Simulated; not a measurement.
**ThH3 (I4/mmm): a single-point run**

The task is a single-point run on ThH3 (I4/mmm). The structure is shown as the input types it.

Program: an electronic-structure code. Level of theory: DFT LDA, scalar-relativistic, plane waves, PAW. These are calculated values, not measurements.

## (1) The starting structure

It takes space group I4/mmm (No. 139, tetragonal). The conventional cell has a = 3.461 Å, b = 3.461 Å, c = 6.476 Å, α = 90.00°, β = 90.00°, γ = 90.00°. H (site symmetry -4m2) is surrounded by 8 H at 2.37 to 2.45 Å and 4 Th at 2.37 Å. Around H (site symmetry 4/mmm) lie 8 H at 2.37 Å and 4 Th at 2.45 Å. Th (site symmetry 4/mmm) has 12 H at 2.37 to 2.45 Å as nearest neighbours.

As a file:

```cif
data_structure
_symmetry_space_group_name_H-M 'I4/mmm'
_symmetry_Int_Tables_number 139
_cell_length_a 3.4612
_cell_length_b 3.4612
_cell_length_c 6.4764
_cell_angle_alpha 90.000
_cell_angle_beta 90.000
_cell_angle_gamma 90.000
_cell_volume 77.59
loop_
_atom_site_label
_atom_site_type_symbol
_atom_site_symmetry_multiplicity
_atom_site_Wyckoff_symbol
_atom_site_fract_x
_atom_site_fract_y
_atom_site_fract_z
_atom_site_occupancy
H1 H 4 d 0.00000 0.50000 0.25000 1
H2 H 2 b 0.50000 0.50000 0.00000 1
Th1 Th 2 a 0.00000 0.00000 0.00000 1
```

## (2) Running it

Contents of input.yaml:

```yaml
crystal:
  lattice:
    - [-1.73062202, 1.73062202, 3.2381815978]
    - [1.73062202, -1.73062202, 3.2381815978]
    - [1.73062202, 1.73062202, -3.2381815978]
  atoms:
    - { symbol: H, position: [0.75, 0.25, 0.5] }
    - { symbol: H, position: [0.25, 0.75, 0.5] }
    - { symbol: H, position: [0.5, 0.5, 0.0] }
    - { symbol: Th, position: [0.0, 0.0, 0.0] }
basis:
  ecutwfc: 420
  ecutrho_ratio: 1
kpoints:
  mp_grid: { grid: [12, 12, 12] }
hamiltonian:
  xc: lda
scf:
  occupations: { method: gaussian, width: 0.05 }
  max_iter: 75
output:
  forces: true
  stress: true
```

On the command line:

```sh
dft run input.yaml --threads 4 --pin off --max-ram 4096MiB --backend cpu --events-out ev --progress --plain --runs-dir out
```

What happens when this is run?

The program finished normally, with warnings (cutoff below recommended). Its log warns: «basis.ecutrho_ratio = 1 (ecutrho = 420 eV) is below the records' recommended 1680 eV»

In the input, basis.ecutrho_ratio is 1. The grid or cutoff for the density and potential is too coarse for the wavefunction basis: a density holds Fourier components up to twice the waves' wavevector.

The test: set basis.ecutrho_ratio to 4.

Run time: the run behind this (4 atoms in its input) took 2.6 s (wall time) on 4 threads (processor not recorded). The program was a development build.
